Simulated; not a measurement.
# ZrNH₂ (doublet): one geometry, many settings at a displaced geometry (v2)

Aim: run ZrNH₂ (doublet) at one geometry under a spread of methods and options, and see what each costs and gives.

Program: an electronic-structure code, Gaussian basis. Level of theory: the settings change from run to run. These are calculated values, not measurements.

22 further runs of the same task are left out: 5 for a known fault of the program, 4 that didn't finish, 13 set aside as unsound or not needed. Runs told in other sessions of the task aren't counted.

## (1) The geometry

The geometry is a PBE0/def2-TZVP stationary point (not a proven minimum) with its atoms shifted at random (size 0.100 Å). No spin-orbit coupling is included. Elements past krypton take def2 core potentials.

4 atoms, charge 0, spin multiplicity 2.

Atoms are counted from 1 here; the program's logs count them from 0.

Bond lengths: Zr1–N2 1.974 Å, N2–H3 0.994 Å, N2–H4 1.091 Å. Angles: Zr1–N2–H3 126.1°, Zr1–N2–H4 120.5°, H3–N2–H4 111.0°.

## (2) CISD/def2-SVP

File in.yaml:

```yaml
crystal:
  periodic: [false, false, false]
  atoms:
    - {symbol: Zr, position_ang: [0.022054, -0.000122, 0.304847]}
    - {symbol: N, position_ang: [-0.138486, 0.008251, -1.662676]}
    - {symbol: H, position_ang: [-0.077314, 0.806531, -2.251668]}
    - {symbol: H, position_ang: [0.005795, -0.910147, -2.233453]}
basis:
  gaussian: {orbitals: def2-SVP}
magnetization: {spin_polarized: false, initial_magnetization: 1}
correlation: {active_space: {ras: {orbitals: [5, 1, 44], electrons: 11, max_holes: 2, max_particles: 2}, fixed_orbitals: true}}
scf: {lower_state_search: off}
```

Command:

```sh
$ dft run in.yaml --threads 1 --pin off --events-out ev --progress --plain --max-ram 2393MiB
```

Output:

```text
Functional definition: HF
  name "HF"
  cite "Fock, Z. Phys. 61, 126 (1930) doi:10.1007/BF01340294"
  parent pbe
  exchange = exact_x
  correlation = 0
these checks for a lower state are left out or cut short: stability, starts, cluster_reference, orbital_swaps, neighbouring_geometries, increment
577 factors; integrals over basis functions are off by at most 1.1e-3 eV
mean field evaluation 1: about -2771.9139 eV, gradient 3.8e1 eV
mean field evaluation 2: about -2771.9176 eV, gradient 3.8e1 eV
mean field evaluation 4: about -2776.0854 eV, gradient 2.7e0 eV
mean field evaluation 8: about -2776.1933 eV, gradient 4.3e-1 eV
mean field evaluation 16: about -2776.2773 eV, gradient 1.1e-2 eV
mean field evaluation 32: about -2776.2773 eV, gradient 3.0e-3 eV
mean field -2776.27733737 eV, -102.0263103198 hartree, gradient 2.2e-6 eV, S^2 0.750000; 0 other end points of the search recorded, 0 dependent functions left out
reference -2776.27733737 eV, -102.0263103198 hartree; 11, 10 occupied and 44, 45 virtual orbitals, 577 factors
state -2782.72009282 eV, -102.2630772157 hartree
Total energy: -2782.72009282 eV, -102.2630772157 hartree
Checks for a lower state left out: stability, starts, cluster_reference, orbital_swaps, neighbouring_geometries, increment
```

Wall time 7.5 s (1 thread of Arm Neoverse V1, shared host).

From the report: 126,990 determinants.

## (3) CCSD(T) on ROHF/def2-SVP

Changes to in.yaml since step 2:

```diff
@@ -10,3 +10,4 @@
 magnetization: {spin_polarized: false, initial_magnetization: 1}
-correlation: {active_space: {ras: {orbitals: [5, 1, 44], electrons: 11, max_holes: 2, max_particles: 2}, fixed_orbitals: true}}
+correlation: {method: ccsd_t, electrons: outside_noble_gas, diis_vectors: 2}
+accuracy: high
 scf: {lower_state_search: off}
```

Launched as before.

Output, shortened:

```text
Functional definition: HF
  name "HF"
  cite "Fock, Z. Phys. 61, 126 (1930) doi:10.1007/BF01340294"
  parent pbe
[...]
1207 factors; integrals over basis functions are off by at most 3.2e-9 eV
[...]
mean field -2776.27736975 eV, -102.0263115099 hartree, gradient 2.3e-8 eV, S^2 0.750000; 0 other end points of the search recorded, 0 dependent functions left out
5 core orbitals not correlated: weight in the atoms' cores, before any rotation towards them, 0.984 or more for the frozen orbitals, at most 0.012 for the correlated occupied ones
reference -2776.27736975 eV, -102.0263115099 hartree; 6, 5 occupied and 44, 45 virtual orbitals, 1207 factors
second order -6.52889930 eV of doubles, -0.01133504 eV of singles
cycle   1  -6.75848167 eV  change   -2.2e-1 eV  update   1.0e-1
[...]
cycle 231  -7.14249121 eV  change   4.5e-10 eV  update   1.3e-9
perturbative correction -0.27651291 eV, -0.0101616619 hartree
Total energy: -2783.69637387 eV, -102.2989548826 hartree
Checks for a lower state left out: stability, starts, cluster_reference, orbital_swaps, neighbouring_geometries, increment
```

Run time: 35 s. Hardware: 1 thread of Arm Neoverse V1, shared host; peak memory 0.27 GiB.

From the report: correlation -7.4190 eV; T1 0.031; largest double amplitude 0.12.

## (4) CISD/def2-SVPD

Changes to in.yaml since step 3:

```diff
@@ -8,5 +8,5 @@
 basis:
-  gaussian: {orbitals: def2-SVP}
+  gaussian: {orbitals: def2-SVPD}
 magnetization: {spin_polarized: false, initial_magnetization: 1}
-correlation: {method: ccsd_t, electrons: outside_noble_gas, diis_vectors: 2}
+correlation: {active_space: {ras: {orbitals: [5, 1, 59], electrons: 11, max_holes: 2, max_particles: 2}, fixed_orbitals: true}}
 accuracy: high
```

Launched as before.

Output, shortened:

```text
Functional definition: HF
  name "HF"
  cite "Fock, Z. Phys. 61, 126 (1930) doi:10.1007/BF01340294"
  parent pbe
[...]
1387 factors; integrals over basis functions are off by at most 3.3e-9 eV
[...]
mean field -2776.42710624 eV, -102.0318142243 hartree, gradient 2.8e-8 eV, S^2 0.750000; 0 other end points of the search recorded, 0 dependent functions left out
reference -2776.42710624 eV, -102.0318142243 hartree; 11, 10 occupied and 59, 60 virtual orbitals, 1387 factors
state -2783.19220247 eV, -102.2804269254 hartree
Total energy: -2783.19220247 eV, -102.2804269254 hartree
Checks for a lower state left out: stability, starts, cluster_reference, orbital_swaps, neighbouring_geometries, increment
```

It took 23 s on 1 thread of Arm Neoverse V1, shared host; peak memory 0.3 GiB.

From the report: 227,805 determinants.

## (5) BCCD(T)/def2-SVP

File in.yaml:

```yaml
crystal:
  periodic: [false, false, false]
  atoms:
    - {symbol: Zr, position_ang: [0.022054, -0.000122, 0.304847]}
    - {symbol: N, position_ang: [-0.138486, 0.008251, -1.662676]}
    - {symbol: H, position_ang: [-0.077314, 0.806531, -2.251668]}
    - {symbol: H, position_ang: [0.005795, -0.910147, -2.233453]}
basis:
  gaussian: {orbitals: def2-SVP}
magnetization: {spin_polarized: true, initial_magnetization: 1}
hamiltonian: {xc: {name: PBE}}
correlation: {method: bccd_t, electrons: outside_noble_gas}
scf: {lower_state_search: full}
```

Launched as before.

Output, shortened:

```text
Functional definition: PBE
  name "PBE"
  cite "Perdew, Burke & Ernzerhof, Phys. Rev. Lett. 77, 3865 (1996) doi:10.1103/PhysRevLett.77.3865"
  parent pbe
[...]
577 factors; integrals over basis functions are off by at most 1.1e-3 eV
[...]
mean field -2797.53008424 eV, -102.8073343617 hartree, gradient 9.1e-9 eV, S^2 1.131625; 19 other end points of the search recorded, 0 dependent functions left out
5 core orbitals not correlated: weight in the atoms' cores, before any rotation towards them, 0.977 or more for the frozen orbitals, at most 0.018 for the correlated occupied ones
reference -2775.63801179 eV, -102.0028155383 hartree; 6, 5 occupied and 44, 45 virtual orbitals, 577 factors
second order -7.07370999 eV of doubles, -0.52324600 eV of singles
cycle   1  -7.21286948 eV  change    3.5e-1 eV  update   1.3e-1
[...]
cycle  45  -7.72789252 eV  change    2.8e-6 eV  update   8.2e-6
perturbative correction -0.30589997 eV, -0.0112416166 hartree
Total energy: -2783.67180428 eV, -102.2980519667 hartree
```

Run time: 1.7 min. Hardware: 1 thread of Arm Neoverse V1, shared host.

From the report: ⟨S²⟩ of the determinant 1.132 (pure doublet: 0.75); correlation -8.0338 eV; largest double amplitude 0.12.

## (6) CCSD on ROHF/def2-mTZVP

File in.yaml:

```yaml
crystal:
  periodic: [false, false, false]
  atoms:
    - {symbol: Zr, position_ang: [0.022054, -0.000122, 0.304847]}
    - {symbol: N, position_ang: [-0.138486, 0.008251, -1.662676]}
    - {symbol: H, position_ang: [-0.077314, 0.806531, -2.251668]}
    - {symbol: H, position_ang: [0.005795, -0.910147, -2.233453]}
basis:
  gaussian: {orbitals: def2-mTZVP}
magnetization: {spin_polarized: false, initial_magnetization: 1}
correlation: {method: ccsd, electrons: outside_noble_gas}
```

Launched as before.

Output, shortened:

```text
Functional definition: HF
  name "HF"
  cite "Fock, Z. Phys. 61, 126 (1930) doi:10.1007/BF01340294"
  parent pbe
[...]
616 factors; integrals over basis functions are off by at most 1.0e-3 eV
[...]
mean field -2778.00939418 eV, -102.0899622339 hartree, gradient 2.7e-10 eV, S^2 0.750000; 25 other end points of the search recorded, 0 dependent functions left out
[...]
determinant -2778.00939418 eV, -102.0899622339 hartree, with singles and doubles -2785.03367106 eV, -102.3480996478 hartree
determinant -2778.00913621 eV, -102.0899527534 hartree, with singles and doubles -2785.03281614 eV, -102.3480682302 hartree
determinant -2778.00910550 eV, -102.0899516249 hartree, with singles and doubles -2785.03198247 eV, -102.3480375934 hartree
determinant -2778.00898614 eV, -102.0899472384 hartree, with singles and doubles -2785.03176234 eV, -102.3480295036 hartree
[...]
determinant -2778.00913621 eV, -102.0899527534 hartree, with singles and doubles -2785.02059862 eV, -102.3476192444 hartree
determinant -2778.00910550 eV, -102.0899516249 hartree, with singles and doubles -2785.02053011 eV, -102.3476167268 hartree
determinant -2778.00898614 eV, -102.0899472384 hartree, with singles and doubles -2785.02046624 eV, -102.3476143795 hartree
determinant -2777.58102058 eV, -102.0742197944 hartree, with singles and doubles -2784.68372846 eV, -102.3352394944 hartree
[...]
unrestricted determinant -2778.26898419 eV, -102.0995019905 hartree, S^2 1.3704
5 core orbitals not correlated: weight in the atoms' cores, before any rotation towards them, 0.983 or more for the frozen orbitals, at most 0.012 for the correlated occupied ones
reference -2778.00939418 eV, -102.0899622339 hartree; 6, 5 occupied and 47, 48 virtual orbitals, 616 factors
second order -6.37545665 eV of doubles, -0.01146846 eV of singles
cycle   1  -7.01193403 eV  change    3.8e-6 eV  update   1.1e-5
Total energy: -2785.02132822 eV, -102.3476460567 hartree
```

It took 71 s on 1 thread of Arm Neoverse V1, shared host.

From the report: correlation -7.0119 eV; T1 0.114; largest double amplitude 0.13.

## (7) All runs side by side

```
                             level         correlated  functions  energy (eV)     time
                     CISD/def2-SVP  outside noble gas         55   -2782.7201    7.5 s
          CCSD(T) on ROHF/def2-SVP  outside noble gas         55   -2783.6964     35 s
                    CISD/def2-SVPD  outside noble gas         70   -2783.1922     23 s
BCCD(T)/def2-SVP (on PBE orbitals)  outside noble gas         55   -2783.6718  1.7 min
           CCSD on ROHF/def2-mTZVP  outside noble gas         58   -2785.0213     71 s
```

## (8) Summary of results

```
quantity                                        value
    runs                                            5
quickest                         CISD/def2-SVP, 7.5 s
 slowest  BCCD(T)/def2-SVP (on PBE orbitals), 1.7 min
```

Total energies in different bases, with other cores or another treatment of relativity can't be set against each other. BCCD(T)/def2-SVP (on PBE orbitals) took 14 times as long as CISD/def2-SVP; the jobs differ in more than the method.
